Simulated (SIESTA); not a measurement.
## RuRh: single point with PBE

Crystal: RuRh.

```
Rh Ru
1.0
     2.70942    0.00000    0.00000
    -1.35471    2.34642    0.00000
     0.00000    0.00000    4.29837
Rh Ru
1 1
Cartesian
  1.2761 0.8192 -0.0205
  0.0148 -0.0026 2.1506
```

The cell comes from a database or a generator and needn't be the stable form of this composition.

The cell isn't the ideal one: atoms moved at random, drawn with an rms of 0.05 Å.

```
Program             : SIESTA 5.4.2
Task                : single point
Functional          : PBE
Potentials or basis : PseudoDojo 0.4 standard (PBE files)
Basis               : DZP (energy shift 0.003 Ry; two zetas on semicore shells)
Grid cutoff         : 800 Ry
Energy shift        : 0.003 Ry
k mesh              : 11 × 11 × 6
Occupations         : fermi-dirac, width 0.05 eV
Spin                : no spin polarisation
```

- Pressure: 9.3 GPa
- Largest force: 0.731 eV/Å
- Band gap on the k mesh: none (metal or under the smearing width)

Forces on the atoms (eV/Å):
```
Rh   0.603 -0.258  0.322
Ru  -0.601  0.257 -0.322
```

Stress tensor (GPa, compression positive):
```
 7.92  1.50  0.33
 1.50  9.25 -0.17
 0.33 -0.17 10.73
```

Levels at points of the mesh, in eV from the Fermi level:
```csv
k point,band 14,band 15,band 16,band 17,band 18,band 19
"(0.00, 0.00, 0.00)",-2.25,-2.19,-2.08,-1.66,0.30,0.87
"(0.00, 0.00, 0.50)",-3.02,-2.90,-2.83,-0.53,-0.31,0.16
```

It took 55 s on 1 thread of Intel(R) Xeon(R) 6975P-C (Granite Rapids), with other jobs on the host, peak memory 0.33 GiB.

Caveat: the basis of atomic orbitals isn't converged, which shifts pressures, moduli and gaps.
